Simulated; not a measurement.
# HBr: one atom moved over a plane, part 2 of 2

The task, for HBr: map the energy of atom 3 (Br) over a plane.

DFT PBEsol, scalar-relativistic, plane waves, PAW. The steps go on from the part before.

## 9. Point p = 0.450, q = -0.450

input.yaml

```yaml
crystal:
  lattice:
    - [3.06, -2.72, 0.0]
    - [3.06, 2.72, 0.0]
    - [0.0, 0.0, 5.614]
  atoms:
    - { symbol: H, position: [0.925, 0.075, 0.821] }
    - { symbol: H, position: [0.075, 0.925, 0.321] }
    - { symbol: Br, position: [0.6672794118, 0.3327205882, -0.080156751] }
    - { symbol: Br, position: [0.25, 0.75, 0.5] }
basis:
  ecutwfc: 420
kpoints:
  mp_grid: { grid: [6, 6, 4] }
hamiltonian:
  xc: pbesol
scf:
  occupations: { method: gaussian, width: 0.05 }
output:
  forces: true
  stress: true
  eigenvalues: true
```

Launch:

```
> dft run input.yaml --threads 1 --pin off --max-ram 1228MiB --backend cpu --events-out ev --progress --plain --runs-dir out
```

What it wrote (excerpt; [...] marks lines left out):

```text
[...]
SCF converged after 6 iterations
Free energy (F): -5504.939093 eV
[...]
E sigma→0 (E₀):  -5504.939093 eV
Fermi energy:    1.430836 eV
[...]
--- Forces (eV/Å), atoms counted from 1 ---
  atom   1  H      0.00000000     0.91700572     0.11029870
  atom   2  H      0.00000000     1.16592236    -1.08165579
  atom   3  Br     0.00000000    -1.12319216    -0.00580206
  atom   4  Br     0.00000000    -0.95967356     0.97708309
[...]
--- Stress (GPa, compression-positive) ---
        0.275580       0.000000       0.000000
        0.000000      -0.376648      -3.132954
        0.000000      -3.132951       1.943528
  P = ⅓ Tr σ = 0.6142 GPa (6.142 kbar)
--- Band table (eV; the first three rows and the last of 47) ---
  k-point 0: bands = ["-14.8624", "-14.1383", "-5.1795", "-4.5324", "-1.4968", "-1.0947", "-0.8966", "-0.5715", "3.4332", "5.3943", "6.4368", "7.3314"]
[...]
```

Run time: 4.4 s. Hardware: 1 thread of an x86-64 CPU, shared host; peak memory 0.41 GiB.

## 10. At p = 0.450, q = 0.000

Changes to input.yaml since step 9:

```diff
@@ -8,3 +8,3 @@
     - { symbol: H, position: [0.075, 0.925, 0.321] }
-    - { symbol: Br, position: [0.6672794118, 0.3327205882, -0.080156751] }
+    - { symbol: Br, position: [0.6672794118, 0.3327205882, 0.0] }
     - { symbol: Br, position: [0.25, 0.75, 0.5] }
@@ -22 +22,5 @@
   eigenvalues: true
+  write_density: true
+  write_potential: true
+  elf: true
+  volumetric_format: npy
```

Launch:

```
> dft run input.yaml --threads 1 --pin off --max-ram 1228MiB --backend cpu --events-out ev --progress --plain --runs-dir out
```

What it wrote (excerpt; [...] marks lines left out):

```text
[...]
SCF converged after 6 iterations
Free energy (F): -5504.564566 eV
[...]
E sigma→0 (E₀):  -5504.564566 eV
Fermi energy:    1.133937 eV
[...]
--- Forces (eV/Å), atoms counted from 1 ---
  atom   1  H      0.00000000     2.15419118     1.37515068
  atom   2  H      0.00000000     1.21266328    -1.18560129
  atom   3  Br     0.00000000    -2.49821384    -1.59533661
  atom   4  Br     0.00000000    -0.86871297     1.40574095
[...]
--- Stress (GPa, compression-positive) ---
        0.051175       0.000000       0.000000
        0.000000      -4.795081      -6.457559
        0.000000      -6.457557      -1.772562
  P = ⅓ Tr σ = -2.1722 GPa (-21.722 kbar)
--- Band table (eV; the first three rows and the last of 47) ---
  k-point 0: bands = ["-14.9204", "-13.7591", "-5.2723", "-3.9933", "-1.3393", "-1.1173", "-0.8080", "-0.4985", "2.7664", "5.0066", "6.0578", "7.4483"]
[...]
```

It took 6.4 s on 1 thread of an x86-64 CPU, shared host; peak memory 0.41 GiB.

The maps below are laid out on this run's own conventional cell (a, b, c = 5.440, 6.120, 5.614 Å).

Density in a lattice plane of the grid's cell (edges 5.44 and 5.61 Å, at 0.000 of the third edge), which holds H and Br.

Ten even steps from ' ' (0.00 e/Å³) to '@' (1.54 e/Å³):
```
                      ::==**##++----****++--::..
..                    ..--++####******++====--::
..                      ..--==++++++======++**==
..                        ....::::::::::--==**==
..                                    ....::::..
    ....::::::::..                              
  ....--==++++==--::..                          
  ..--++######****==::..                        
  ::==****==--==****--..                        
..::==**++..  ::++##==::                        
..--++##**--::==##**==::                        
::==##%%%%##**##**++--..                        
::**@@@@##**++++==::..                        ..
::++%%**==--::::....                            
..::::::......                                  
                          ....::::::::..        
                        ..::--++++++==--....    
                      ..::==****######++--..    
                      ..--****==--==##**==::..  
                      ::==**++::  ..++**==::..  
```
Columns run along the first of these edges and rows up along the second, over one cell in 24 and 20 even steps from the bottom left corner. Atoms in the plane (fractional): H at (0.93, 0.82), H at (0.07, 0.32), Br at (0.67, 0.00), Br at (0.25, 0.50).

ELF in the same plane.

Ten even steps from '0' (0.00) to '9' (0.99):
```
641000001368885100378877
972000000268898755788999
972000000136889887789999
952122110002578777679999
522356542000135655568999
225788875310001222345654
257899887642000000111111
478987557775200000000002
578751004787520000000012
567610002788741000000013
678730015898741000000024
899985468988620000000026
999998788886200000000037
999997667642000133320016
799986544210013567753102
257753211000246788886310
001111000002568889988630
000000000025677667888742
100000000246773101578753
310000001367872000167764
```
Columns run along the first of these edges and rows up along the second, over one cell in 24 and 20 even steps from the bottom left corner. Atoms in the plane (fractional): H at (0.93, 0.82), H at (0.07, 0.32), Br at (0.67, 0.00), Br at (0.25, 0.50).

Both are smooth fields of the valence electrons: close to the nuclei they are not physical.

Maxima of ELF outside the ion cores: 1.00 at H; 0.93 beside Br, off the lines to its neighbours, 0.8 Å from Br; 0.92 on the Br–H line, 0.9 Å from Br.

## 11. Point p = 0.450, q = 0.450

Changes to input.yaml since step 10:

```diff
@@ -8,3 +8,3 @@
     - { symbol: H, position: [0.075, 0.925, 0.321] }
-    - { symbol: Br, position: [0.6672794118, 0.3327205882, 0.0] }
+    - { symbol: Br, position: [0.6672794118, 0.3327205882, 0.080156751] }
     - { symbol: Br, position: [0.25, 0.75, 0.5] }
@@ -22,5 +22 @@
   eigenvalues: true
-  write_density: true
-  write_potential: true
-  elf: true
-  volumetric_format: npy
```

Launch:

```
> dft run input.yaml --threads 1 --pin off --max-ram 1228MiB --backend cpu --events-out ev --progress --plain --runs-dir out
```

What it wrote (excerpt; [...] marks lines left out):

```text
Warning: RAYON_NUM_THREADS=1 ignored (pool sized by the plan → 1); use --threads N
[...]
[... 4 set-up lines as earlier in the session ...]
[...]
Crystal: 4 atoms, lattice volume = 93.453 Å³
Basis set: ecut = 420 eV, 1825 PW (Γ), exchange–correlation on 60×60×80 points (8 copies of the dense FFT grid, shifted against one another)
Bands: 12, of which v1, the nominal top of the filled ones, is band 8 counted from 1 (7 counted from 0)
[... 2 set-up lines as earlier in the session ...]
k-points: 47 of 144 (time reversal used)
[...]
SCF iter   1: F=—  HF=-5503.654462 eV  |F-HF|=—  |Δ(HF+E_count)|=         —  Δρ=4.92e-3  dr2=2.04e-2  ethr=1.77e-3  ⟨swp⟩=6.1  Hψ=4041  notcnv=0
[...]
SCF iter   7: F=-5503.652004 eV  HF=-5503.652004 eV  |F-HF|=1.42e-8  |Δ(HF+E_count)|=   1.56e-7  Δρ=4.42e-6  dr2=1.31e-8  ethr=6.25e-10  ⟨swp⟩=7.9  Hψ=3188  notcnv=0
[...]
SCF converged after 7 iterations
Free energy (F): -5503.652004 eV
[...]
E sigma→0 (E₀):  -5503.652004 eV
Fermi energy:    0.592055 eV
[...]
--- Forces (eV/Å), atoms counted from 1 ---
  atom   1  H      0.00000000     1.70801488     1.77156133
  atom   2  H      0.00000000     1.38867457    -1.32876211
  atom   3  Br     0.00000000    -2.25750030    -2.27919503
  atom   4  Br     0.00000000    -0.83917946     1.83635844
[...]
--- Stress (GPa, compression-positive) ---
        0.297583       0.000000       0.000000
        0.000000      -4.588109      -8.328456
        0.000000      -8.328454      -4.676745
  P = ⅓ Tr σ = -2.9891 GPa (-29.891 kbar)
--- Band table (eV; the first three rows and the last of 47) ---
  k-point 0: bands = ["-15.1223", "-13.3976", "-5.3604", "-3.6501", "-1.2809", "-0.9259", "-0.8152", "-0.3334", "1.6410", "4.9342", "6.2182", "7.4082"]
[...]
```

Wall time 4.7 s (1 thread of an x86-64 CPU, shared host); peak memory 0.41 GiB.

## 12. p = -0.450, q = -0.225

Changes to input.yaml since step 11:

```diff
@@ -8,3 +8,3 @@
     - { symbol: H, position: [0.075, 0.925, 0.321] }
-    - { symbol: Br, position: [0.6672794118, 0.3327205882, 0.080156751] }
+    - { symbol: Br, position: [0.8327205882, 0.1672794118, -0.0400783755] }
     - { symbol: Br, position: [0.25, 0.75, 0.5] }
```

Launch:

```
> dft run input.yaml --threads 1 --pin off --max-ram 1228MiB --backend cpu --events-out ev --progress --plain --runs-dir out
```

What it wrote (excerpt; [...] marks lines left out):

```text
[...]
SCF converged after 7 iterations
Free energy (F): -5496.860059 eV
[...]
E sigma→0 (E₀):  -5496.860059 eV
Fermi energy:    1.723794 eV
[...]
--- Forces (eV/Å), atoms counted from 1 ---
  atom   1  H      0.00000000   -26.56442294   -41.02218860
  atom   2  H      0.00000000     1.05300064    -1.26356541
  atom   3  Br     0.00000000    26.90101610    41.27594198
  atom   4  Br     0.00000000    -1.38957725     1.00981977
[...]
--- Stress (GPa, compression-positive) ---
        0.213595       0.000000       0.000000
        0.000000      25.901264      34.169102
        0.000000      34.169102      58.332473
  P = ⅓ Tr σ = 28.1491 GPa (281.491 kbar)
--- Band table (eV; the first three rows and the last of 47) ---
  k-point 0: bands = ["-17.1454", "-14.6149", "-6.5008", "-4.8788", "-1.5347", "-1.3790", "-1.2050", "-0.8201", "4.2677", "6.1520", "7.0836", "7.7074"]
[...]
```

Wall time 4.8 s (1 thread of an x86-64 CPU, shared host); peak memory 0.42 GiB.

## 13. All points together

Energy above the undisturbed cell in eV/cell; points alike by symmetry are filled in, and a dash was not computed:

| p \ q | -0.450 | -0.225 | 0.000 | 0.225 | 0.450 |
| --- | --- | --- | --- | --- | --- |
| -0.450 | – | 8.188 | 2.160 | – | 0.307 |
| -0.225 | – | – | – | – | – |
| 0.000 | 2.533 | – | 0.000 | – | 0.510 |
| 0.225 | – | – | – | – | – |
| 0.450 | 0.109 | – | 0.483 | – | 1.396 |

Pressure in GPa:

| p \ q | -0.450 | -0.225 | 0.000 | 0.225 | 0.450 |
| --- | --- | --- | --- | --- | --- |
| -0.450 | – | 28.1 | 13.4 | – | 2.4 |
| -0.225 | – | – | – | – | – |
| 0.000 | 14.0 | – | 2.7 | – | -1.4 |
| 0.225 | – | – | – | – | – |
| 0.450 | 0.6 | – | -2.2 | – | -3.0 |

Gap on the mesh in eV:

```
 p \ q  -0.450  -0.225  0.000  0.225  0.450
-0.450       –    5.09   5.10      –   4.03
-0.225       –       –      –      –      –
 0.000    4.74       –   4.62      –   3.16
 0.225       –       –      –      –      –
 0.450    4.00       –   3.26      –   1.85
```

## 14. Results

The summary covers parts 1 to 2.

| quantity | value |
| --- | --- |
| highest point | 8.188 eV/cell at (p, q) = (-0.450, -0.225) |
| lowest point away from the origin | 0.109 eV/cell at (0.450, -0.450) |
| step 8, run with ecutwfc 300 eV (against step 7) | +20.8 meV/atom |

In words: No computed point lies below the origin. The gap on the mesh runs from 1.85 to 5.10 eV over the map. Where forces pass 15 eV/Å atoms stand far too close, the PAW spheres overlap strongly and those numbers are rough.
